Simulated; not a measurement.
# BGeP (singlet): PBE, r2SCAN, PBE0, B3LYP, wB97M-V over vertical spin and charge gaps and displaced geometries, cc-pVDZ

How well do these functionals follow the top wave-function level for BGeP (singlet) over vertical spin and charge gaps and displaced geometries?

Program: an electronic-structure code, Gaussian basis. Level of theory: cc-pVDZ, all electrons in the functionals. These are calculated values, not measurements.

To be run: PBE, r2SCAN, PBE0, B3LYP, wB97M-V, at charge 0, singlet; charge 0, triplet; charge 1, doublet; displaced geometry v1; displaced geometry v2.

36 further runs of the same task are left out: 1 for a known fault of the program, 21 that didn't finish, 14 set aside as unsound or not needed.

## Step 1: The system

The geometry is a PBE0/def2-TZVP stationary point (not a proven minimum). No spin-orbit coupling is included. The filled d shell of Ge may be among the frozen orbitals whatever the setting's name suggests; the logs give the count.

3 atoms, charge 0, spin multiplicity 1.

Atoms are counted from 1 here; the program's logs count them from 0.

Bond lengths: B1–P2 1.899 Å, P2–Ge3 2.132 Å. Angles: B1–P2–Ge3 99.4°.

No dispersion term is added; wB97M-V holds VV10 nonlocal correlation. B3LYP takes the VWN-RPA correlation.

The geometry shown and the zero of energy belong to the point charge 0, singlet. The yardstick, RCCSD(T), and other wave-function levels (R restricted, U unrestricted, valence and pair active spaces) come from earlier runs.

## Step 2: PBE, charge 0, singlet

File in.yaml:

```yaml
crystal:
  periodic: [false, false, false]
  atoms:
    - {symbol: B, position_ang: [0.000000, -1.147784, 2.057616]}
    - {symbol: P, position_ang: [0.000000, 0.554167, 1.215154]}
    - {symbol: Ge, position_ang: [0.000000, -0.065473, -0.824378]}
basis:
  gaussian: {orbitals: cc-pVDZ}
magnetization: {spin_polarized: true, initial_magnetization: 0}
hamiltonian: {xc: {name: PBE}}
output: {orbitals: {seedname: orbitals}}
```

Launch:

```sh
> dft run in.yaml --threads 1 --pin off --events-out ev --progress --plain --max-ram 2393MiB
```

The program printed (excerpt; [...] marks lines left out):

```text
Functional definition: PBE
  name "PBE"
  cite "Perdew, Burke & Ernzerhof, Phys. Rev. Lett. 77, 3865 (1996) doi:10.1103/PhysRevLett.77.3865"
  parent pbe
[...]
654 factors; integrals over basis functions are off by at most 9.9e-4 eV
[...]
mean field -66465.21088518 eV, -2442.5514482923 hartree, gradient 1.1e-6 eV, S^2 0.000000; 9 other end points of the search recorded, 0 dependent functions left out
reference -66465.21091227 eV, -2442.5514492879 hartree; 26, 26 occupied and 33, 33 virtual orbitals, 654 factors
Total energy: -66465.21091227 eV, -2442.5514492879 hartree
```

Wall time 27 s (1 thread of AMD EPYC, shared host).

From the report: ⟨S²⟩ of the determinant 0.000 (pure singlet: 0.00).

## Step 3: PBE, charge 0, triplet

in.yaml: that of step 2 with these lines changed.

```diff
@@ -8,3 +8,3 @@
   gaussian: {orbitals: cc-pVDZ}
-magnetization: {spin_polarized: true, initial_magnetization: 0}
+magnetization: {spin_polarized: true, initial_magnetization: 2}
 hamiltonian: {xc: {name: PBE}}
```

Launched as before.

The program printed (excerpt; [...] marks lines left out):

```text
Functional definition: PBE
  name "PBE"
  cite "Perdew, Burke & Ernzerhof, Phys. Rev. Lett. 77, 3865 (1996) doi:10.1103/PhysRevLett.77.3865"
  parent pbe
[...]
654 factors; integrals over basis functions are off by at most 9.9e-4 eV
[...]
mean field -66464.34779554 eV, -2442.5197303330 hartree, gradient 2.5e-6 eV, S^2 2.016966; 11 other end points of the search recorded, 0 dependent functions left out
reference -66464.34782503 eV, -2442.5197314168 hartree; 27, 25 occupied and 32, 34 virtual orbitals, 654 factors
Total energy: -66464.34782503 eV, -2442.5197314168 hartree
```

Run time: 19 s. Hardware: 1 thread of AMD EPYC, shared host.

From the report: ⟨S²⟩ of the determinant 2.017 (pure triplet: 2.00).

From charge 0, singlet: +19.9 kcal/mol.

## Step 4: PBE, charge 1, doublet

in.yaml: that of step 3 with these lines changed.

```diff
@@ -8,3 +8,4 @@
   gaussian: {orbitals: cc-pVDZ}
-magnetization: {spin_polarized: true, initial_magnetization: 2}
+total_charge: 1
+magnetization: {spin_polarized: true, initial_magnetization: 1}
 hamiltonian: {xc: {name: PBE}}
```

Launched as before.

The program printed (excerpt; [...] marks lines left out):

```text
Functional definition: PBE
  name "PBE"
  cite "Perdew, Burke & Ernzerhof, Phys. Rev. Lett. 77, 3865 (1996) doi:10.1103/PhysRevLett.77.3865"
  parent pbe
[...]
654 factors; integrals over basis functions are off by at most 9.9e-4 eV
[...]
mean field -66457.23949965 eV, -2442.2585052773 hartree, gradient 4.2e-5 eV, S^2 0.769433; 4 other end points of the search recorded, 0 dependent functions left out
reference -66457.23953074 eV, -2442.2585064199 hartree; 26, 25 occupied and 33, 34 virtual orbitals, 654 factors
Total energy: -66457.23953074 eV, -2442.2585064199 hartree
```

It took 9.5 s on 1 thread of AMD EPYC, shared host.

From the report: ⟨S²⟩ of the determinant 0.769 (pure doublet: 0.75).

From charge 0, singlet: +183.8 kcal/mol.

## Step 5: PBE, displaced geometry v1

File in.yaml:

```yaml
crystal:
  periodic: [false, false, false]
  atoms:
    - {symbol: B, position_ang: [-0.029694, -1.170818, 2.094768]}
    - {symbol: P, position_ang: [-0.030528, 0.514990, 1.241153]}
    - {symbol: Ge, position_ang: [0.017436, -0.045340, -0.840993]}
basis:
  gaussian: {orbitals: cc-pVDZ}
magnetization: {spin_polarized: true, initial_magnetization: 0}
hamiltonian: {xc: {name: PBE}}
output: {orbitals: {seedname: orbitals}}
```

The command is unchanged.

The program printed (excerpt; [...] marks lines left out):

```text
Functional definition: PBE
  name "PBE"
  cite "Perdew, Burke & Ernzerhof, Phys. Rev. Lett. 77, 3865 (1996) doi:10.1103/PhysRevLett.77.3865"
  parent pbe
[...]
654 factors; integrals over basis functions are off by at most 9.9e-4 eV
[...]
mean field -66465.23253036 eV, -2442.5522437382 hartree, gradient 6.6e-6 eV, S^2 0.000000; 9 other end points of the search recorded, 0 dependent functions left out
reference -66465.23255753 eV, -2442.5522447365 hartree; 26, 26 occupied and 33, 33 virtual orbitals, 654 factors
Total energy: -66465.23255753 eV, -2442.5522447365 hartree
```

Run time: 23 s. Hardware: 1 thread of AMD EPYC, shared host.

From the report: ⟨S²⟩ of the determinant 0.000 (pure singlet: 0.00).

From charge 0, singlet: -0.5 kcal/mol.

## Step 6: PBE, displaced geometry v2

File in.yaml:

```yaml
crystal:
  periodic: [false, false, false]
  atoms:
    - {symbol: B, position_ang: [0.100656, -1.134783, 2.052311]}
    - {symbol: P, position_ang: [-0.064218, 0.575542, 1.221443]}
    - {symbol: Ge, position_ang: [0.012402, -0.076522, -0.826269]}
basis:
  gaussian: {orbitals: cc-pVDZ}
magnetization: {spin_polarized: true, initial_magnetization: 0}
hamiltonian: {xc: {name: PBE}}
output: {orbitals: {seedname: orbitals}}
```

The command is unchanged.

The program printed (excerpt; [...] marks lines left out):

```text
Functional definition: PBE
  name "PBE"
  cite "Perdew, Burke & Ernzerhof, Phys. Rev. Lett. 77, 3865 (1996) doi:10.1103/PhysRevLett.77.3865"
  parent pbe
[...]
655 factors; integrals over basis functions are off by at most 9.9e-4 eV
[...]
mean field -66465.21533116 eV, -2442.5516116791 hartree, gradient 1.4e-6 eV, S^2 0.000000; 9 other end points of the search recorded, 0 dependent functions left out
reference -66465.21535828 eV, -2442.5516126757 hartree; 26, 26 occupied and 33, 33 virtual orbitals, 655 factors
Total energy: -66465.21535828 eV, -2442.5516126757 hartree
```

It took 29 s on 1 thread of AMD EPYC, shared host.

From the report: ⟨S²⟩ of the determinant 0.000 (pure singlet: 0.00).

From charge 0, singlet: -0.1 kcal/mol.

## Step 7: r2SCAN, charge 0, singlet

File in.yaml:

```yaml
crystal:
  periodic: [false, false, false]
  atoms:
    - {symbol: B, position_ang: [0.000000, -1.147784, 2.057616]}
    - {symbol: P, position_ang: [0.000000, 0.554167, 1.215154]}
    - {symbol: Ge, position_ang: [0.000000, -0.065473, -0.824378]}
basis:
  gaussian: {orbitals: cc-pVDZ}
magnetization: {spin_polarized: true, initial_magnetization: 0}
hamiltonian: {xc: {name: r2SCAN}}
output: {forces: true}
```

Same command.

The program printed:

```text
Functional definition: r2SCAN
  name "r2SCAN"
  cite "Furness, Kaplan, Ning, Perdew & Sun, J. Phys. Chem. Lett. 11, 8208 (2020) doi:10.1021/acs.jpclett.0c02405"
  cite "Furness, Kaplan, Ning, Perdew & Sun, J. Phys. Chem. Lett. 11, 9248 (2020) doi:10.1021/acs.jpclett.0c03077"
  parent r2scan
  parameter k0 = 0.174
  parameter k1 = 0.065
  parameter a1 = 4.9479
  exchange = r2scan_x(k0 = k0, k1 = k1, a1 = a1)
  correlation = r2scan_c
654 factors; integrals over basis functions are off by at most 9.9e-4 eV
mean field evaluation 1: about -66474.8555 eV, gradient 1.6e1 eV
mean field evaluation 2: about -66431.1923 eV, gradient 6.1e1 eV
mean field evaluation 4: about -66476.5574 eV, gradient 9.0e0 eV
mean field evaluation 8: about -66477.3504 eV, gradient 6.2e-2 eV
mean field evaluation 16: about -66477.3534 eV, gradient 3.6e-5 eV
mean field evaluation 32: about -66477.3649 eV, gradient 7.1e-5 eV
mean field evaluation 64: about -66476.1340 eV, gradient 7.5e-4 eV
mean field evaluation 96: about -66476.8319 eV, gradient 3.4e0 eV
mean field -66477.36490554 eV, -2442.9981003022 hartree, gradient 8.7e-6 eV, S^2 0.192486; 12 other end points of the search recorded, 0 dependent functions left out
the calculation of the forces begins
reference -66477.36491486 eV, -2442.9981006447 hartree; 26, 26 occupied and 33, 33 virtual orbitals, 654 factors
Total energy: -66477.36491486 eV, -2442.9981006447 hartree
Atom 0 at     0.000000    -1.147784     2.057616 Å, force     0.000000     0.033323    -0.006462 eV/Å
Atom 1 at     0.000000     0.554167     1.215154 Å, force    -0.000000     0.092591     0.448461 eV/Å
Atom 2 at     0.000000    -0.065473    -0.824378 Å, force    -0.000000    -0.125914    -0.441999 eV/Å
Dipole moment:    -0.000000     0.153214    -0.476245 e Å
```

Run time: 72 s. Hardware: 1 thread of AMD EPYC, shared host.

From the report: ⟨S²⟩ of the determinant 0.192 (pure singlet: 0.00).

## Step 8: r2SCAN, charge 0, triplet

in.yaml: that of step 7 with these lines changed.

```diff
@@ -8,4 +8,3 @@
   gaussian: {orbitals: cc-pVDZ}
-magnetization: {spin_polarized: true, initial_magnetization: 0}
+magnetization: {spin_polarized: true, initial_magnetization: 2}
 hamiltonian: {xc: {name: r2SCAN}}
-output: {forces: true}
```

Same command.

The program printed (excerpt; [...] marks lines left out):

```text
Functional definition: r2SCAN
  name "r2SCAN"
  cite "Furness, Kaplan, Ning, Perdew & Sun, J. Phys. Chem. Lett. 11, 8208 (2020) doi:10.1021/acs.jpclett.0c02405"
  cite "Furness, Kaplan, Ning, Perdew & Sun, J. Phys. Chem. Lett. 11, 9248 (2020) doi:10.1021/acs.jpclett.0c03077"
  parent r2scan
[...]
654 factors; integrals over basis functions are off by at most 9.9e-4 eV
[...]
mean field -66476.70617169 eV, -2442.9738922797 hartree, gradient 8.4e-6 eV, S^2 2.032924; 7 other end points of the search recorded, 0 dependent functions left out
reference -66476.70618138 eV, -2442.9738926359 hartree; 27, 25 occupied and 32, 34 virtual orbitals, 654 factors
Total energy: -66476.70618138 eV, -2442.9738926359 hartree
```

Run time: 24 s. Hardware: 1 thread of AMD EPYC, shared host.

From the report: ⟨S²⟩ of the determinant 2.033 (pure triplet: 2.00).

From charge 0, singlet: +15.2 kcal/mol.

## Step 9: r2SCAN, charge 1, doublet

in.yaml: that of step 8 with these lines changed.

```diff
@@ -8,3 +8,4 @@
   gaussian: {orbitals: cc-pVDZ}
-magnetization: {spin_polarized: true, initial_magnetization: 2}
+total_charge: 1
+magnetization: {spin_polarized: true, initial_magnetization: 1}
 hamiltonian: {xc: {name: r2SCAN}}
```

Launched as before.

The program printed (excerpt; [...] marks lines left out):

```text
Functional definition: r2SCAN
  name "r2SCAN"
  cite "Furness, Kaplan, Ning, Perdew & Sun, J. Phys. Chem. Lett. 11, 8208 (2020) doi:10.1021/acs.jpclett.0c02405"
  cite "Furness, Kaplan, Ning, Perdew & Sun, J. Phys. Chem. Lett. 11, 9248 (2020) doi:10.1021/acs.jpclett.0c03077"
  parent r2scan
[...]
654 factors; integrals over basis functions are off by at most 9.9e-4 eV
[...]
mean field -66469.43751558 eV, -2442.7067740947 hartree, gradient 1.6e-5 eV, S^2 0.781801; 2 other end points of the search recorded, 0 dependent functions left out
reference -66469.43752581 eV, -2442.7067744706 hartree; 26, 25 occupied and 33, 34 virtual orbitals, 654 factors
Total energy: -66469.43752581 eV, -2442.7067744706 hartree
```

It took 9 s on 1 thread of AMD EPYC, shared host.

From the report: ⟨S²⟩ of the determinant 0.782 (pure doublet: 0.75).

From charge 0, singlet: +182.8 kcal/mol.

## Step 10: r2SCAN, displaced geometry v1

File in.yaml:

```yaml
crystal:
  periodic: [false, false, false]
  atoms:
    - {symbol: B, position_ang: [-0.029694, -1.170818, 2.094768]}
    - {symbol: P, position_ang: [-0.030528, 0.514990, 1.241153]}
    - {symbol: Ge, position_ang: [0.017436, -0.045340, -0.840993]}
basis:
  gaussian: {orbitals: cc-pVDZ}
magnetization: {spin_polarized: true, initial_magnetization: 0}
hamiltonian: {xc: {name: r2SCAN}}
output: {forces: true}
```

Launched as before.

The program printed:

```text
Functional definition: r2SCAN
  name "r2SCAN"
  cite "Furness, Kaplan, Ning, Perdew & Sun, J. Phys. Chem. Lett. 11, 8208 (2020) doi:10.1021/acs.jpclett.0c02405"
  cite "Furness, Kaplan, Ning, Perdew & Sun, J. Phys. Chem. Lett. 11, 9248 (2020) doi:10.1021/acs.jpclett.0c03077"
  parent r2scan
  parameter k0 = 0.174
  parameter k1 = 0.065
  parameter a1 = 4.9479
  exchange = r2scan_x(k0 = k0, k1 = k1, a1 = a1)
  correlation = r2scan_c
654 factors; integrals over basis functions are off by at most 9.9e-4 eV
mean field evaluation 1: about -66474.5525 eV, gradient 1.7e1 eV
mean field evaluation 2: about -66426.3023 eV, gradient 6.4e1 eV
mean field evaluation 4: about -66476.6441 eV, gradient 8.5e0 eV
mean field evaluation 8: about -66477.3589 eV, gradient 6.0e-2 eV
mean field evaluation 16: about -66477.3617 eV, gradient 6.0e-5 eV
mean field evaluation 32: about -66477.3697 eV, gradient 1.3e-4 eV
mean field evaluation 64: about -66477.3697 eV, gradient 1.1e-6 eV
mean field evaluation 96: about -66473.9720 eV, gradient 1.4e1 eV
mean field -66477.36965285 eV, -2442.9982747627 hartree, gradient 4.5e-7 eV, S^2 0.160027; 12 other end points of the search recorded, 0 dependent functions left out
the calculation of the forces begins
reference -66477.36966220 eV, -2442.9982751063 hartree; 26, 26 occupied and 33, 33 virtual orbitals, 654 factors
Total energy: -66477.36966220 eV, -2442.9982751063 hartree
Atom 0 at    -0.029694    -1.170818     2.094768 Å, force     0.000479    -0.070504     0.013648 eV/Å
Atom 1 at    -0.030528     0.514990     1.241153 Å, force     0.000043     0.080021    -0.044626 eV/Å
Atom 2 at     0.017436    -0.045340    -0.840993 Å, force    -0.000523    -0.009517     0.030978 eV/Å
Dipole moment:     0.008396     0.156631    -0.499719 e Å
```

It took 98 s on 1 thread of AMD EPYC, shared host.

From the report: ⟨S²⟩ of the determinant 0.160 (pure singlet: 0.00).

From charge 0, singlet: -0.1 kcal/mol.

## Step 11: r2SCAN, displaced geometry v2

File in.yaml:

```yaml
crystal:
  periodic: [false, false, false]
  atoms:
    - {symbol: B, position_ang: [0.100656, -1.134783, 2.052311]}
    - {symbol: P, position_ang: [-0.064218, 0.575542, 1.221443]}
    - {symbol: Ge, position_ang: [0.012402, -0.076522, -0.826269]}
basis:
  gaussian: {orbitals: cc-pVDZ}
magnetization: {spin_polarized: true, initial_magnetization: 0}
hamiltonian: {xc: {name: r2SCAN}}
output: {forces: true}
```

Same command.

The program printed:

```text
Functional definition: r2SCAN
  name "r2SCAN"
  cite "Furness, Kaplan, Ning, Perdew & Sun, J. Phys. Chem. Lett. 11, 8208 (2020) doi:10.1021/acs.jpclett.0c02405"
  cite "Furness, Kaplan, Ning, Perdew & Sun, J. Phys. Chem. Lett. 11, 9248 (2020) doi:10.1021/acs.jpclett.0c03077"
  parent r2scan
  parameter k0 = 0.174
  parameter k1 = 0.065
  parameter a1 = 4.9479
  exchange = r2scan_x(k0 = k0, k1 = k1, a1 = a1)
  correlation = r2scan_c
655 factors; integrals over basis functions are off by at most 9.9e-4 eV
mean field evaluation 1: about -66474.8072 eV, gradient 1.7e1 eV
mean field evaluation 2: about -66430.0086 eV, gradient 6.2e1 eV
mean field evaluation 4: about -66476.5720 eV, gradient 8.8e0 eV
mean field evaluation 8: about -66477.3477 eV, gradient 5.7e-2 eV
mean field evaluation 16: about -66477.3502 eV, gradient 5.8e-5 eV
mean field evaluation 32: about -66477.3690 eV, gradient 6.7e-6 eV
mean field evaluation 64: about -66477.3690 eV, gradient 2.3e-2 eV
mean field evaluation 96: about -66477.3360 eV, gradient 5.6e-1 eV
mean field -66477.36903346 eV, -2442.9982520007 hartree, gradient 5.3e-6 eV, S^2 0.243869; 11 other end points of the search recorded, 0 dependent functions left out
the calculation of the forces begins
reference -66477.36904279 eV, -2442.9982523436 hartree; 26, 26 occupied and 33, 33 virtual orbitals, 655 factors
Total energy: -66477.36904279 eV, -2442.9982523436 hartree
Atom 0 at     0.100656    -1.134783     2.052311 Å, force    -0.020006     0.207756    -0.104537 eV/Å
Atom 1 at    -0.064218     0.575542     1.221443 Å, force     0.014892    -0.163762     0.233222 eV/Å
Atom 2 at     0.012402    -0.076522    -0.826269 Å, force     0.005114    -0.043993    -0.128685 eV/Å
Dipole moment:    -0.010913     0.137772    -0.473755 e Å
```

Run time: 71 s. Hardware: 1 thread of AMD EPYC, shared host.

From the report: ⟨S²⟩ of the determinant 0.244 (pure singlet: 0.00).

From charge 0, singlet: -0.1 kcal/mol.

## Step 12: PBE0, charge 0, singlet

File in.yaml:

```yaml
crystal:
  periodic: [false, false, false]
  atoms:
    - {symbol: B, position_ang: [0.000000, -1.147784, 2.057616]}
    - {symbol: P, position_ang: [0.000000, 0.554167, 1.215154]}
    - {symbol: Ge, position_ang: [0.000000, -0.065473, -0.824378]}
basis:
  gaussian: {orbitals: cc-pVDZ}
magnetization: {spin_polarized: true, initial_magnetization: 0}
hamiltonian: {xc: {name: PBE0}}
output: {forces: true, orbitals: {seedname: orbitals}}
```

Launched as before.

The program printed (excerpt; [...] marks lines left out):

```text
Functional definition: PBE0
  name "PBE0"
  cite "Adamo & Barone, J. Chem. Phys. 110, 6158 (1999) doi:10.1063/1.478522"
  cite "Perdew, Burke & Ernzerhof, Phys. Rev. Lett. 77, 3865 (1996) doi:10.1103/PhysRevLett.77.3865"
  parent pbe
[...]
654 factors; integrals over basis functions are off by at most 9.9e-4 eV
[...]
reference -66467.21305142 eV, -2442.6250265444 hartree; 26, 26 occupied and 33, 33 virtual orbitals, 654 factors
Total energy: -66467.21305142 eV, -2442.6250265444 hartree
Atom 0 at     0.000000    -1.147784     2.057616 Å, force     0.000000    -0.202570     0.158137 eV/Å
Atom 1 at     0.000000     0.554167     1.215154 Å, force    -0.000000     0.206842     0.014857 eV/Å
Atom 2 at     0.000000    -0.065473    -0.824378 Å, force     0.000000    -0.004271    -0.172994 eV/Å
Dipole moment:    -0.000000     0.197828    -0.584555 e Å
```

Run time: 17 s. Hardware: 1 thread of AMD EPYC, shared host.

From the report: ⟨S²⟩ of the determinant 0.000 (pure singlet: 0.00).

## Step 13: PBE0, charge 0, triplet

in.yaml: that of step 12 with these lines changed.

```diff
@@ -8,4 +8,4 @@
   gaussian: {orbitals: cc-pVDZ}
-magnetization: {spin_polarized: true, initial_magnetization: 0}
+magnetization: {spin_polarized: true, initial_magnetization: 2}
 hamiltonian: {xc: {name: PBE0}}
-output: {forces: true, orbitals: {seedname: orbitals}}
+output: {orbitals: {seedname: orbitals}}
```

The command is unchanged.

The program printed (excerpt; [...] marks lines left out):

```text
Functional definition: PBE0
  name "PBE0"
  cite "Adamo & Barone, J. Chem. Phys. 110, 6158 (1999) doi:10.1063/1.478522"
  cite "Perdew, Burke & Ernzerhof, Phys. Rev. Lett. 77, 3865 (1996) doi:10.1103/PhysRevLett.77.3865"
  parent pbe
[...]
654 factors; integrals over basis functions are off by at most 9.9e-4 eV
[...]
mean field -66466.42859504 eV, -2442.5961983044 hartree, gradient 3.6e-6 eV, S^2 2.025641; 3 other end points of the search recorded, 0 dependent functions left out
reference -66466.42861725 eV, -2442.5961991205 hartree; 27, 25 occupied and 32, 34 virtual orbitals, 654 factors
Total energy: -66466.42861725 eV, -2442.5961991205 hartree
```

Run time: 11 s. Hardware: 1 thread of AMD EPYC, shared host.

From the report: ⟨S²⟩ of the determinant 2.026 (pure triplet: 2.00).

From charge 0, singlet: +18.1 kcal/mol.

## Step 14: PBE0, charge 1, doublet

in.yaml: that of step 13 with these lines changed.

```diff
@@ -8,3 +8,4 @@
   gaussian: {orbitals: cc-pVDZ}
-magnetization: {spin_polarized: true, initial_magnetization: 2}
+total_charge: 1
+magnetization: {spin_polarized: true, initial_magnetization: 1}
 hamiltonian: {xc: {name: PBE0}}
```

Same command.

The program printed (excerpt; [...] marks lines left out):

```text
Functional definition: PBE0
  name "PBE0"
  cite "Adamo & Barone, J. Chem. Phys. 110, 6158 (1999) doi:10.1063/1.478522"
  cite "Perdew, Burke & Ernzerhof, Phys. Rev. Lett. 77, 3865 (1996) doi:10.1103/PhysRevLett.77.3865"
  parent pbe
[...]
654 factors; integrals over basis functions are off by at most 9.9e-4 eV
[...]
mean field -66459.28118051 eV, -2442.3335356651 hartree, gradient 3.4e-5 eV, S^2 0.770992; 2 other end points of the search recorded, 0 dependent functions left out
reference -66459.28120392 eV, -2442.3335365254 hartree; 26, 25 occupied and 33, 34 virtual orbitals, 654 factors
Total energy: -66459.28120392 eV, -2442.3335365254 hartree
```

It took 6.5 s on 1 thread of AMD EPYC, shared host.

From the report: ⟨S²⟩ of the determinant 0.771 (pure doublet: 0.75).

From charge 0, singlet: +182.9 kcal/mol.

(Continued in part 2 of 2.)
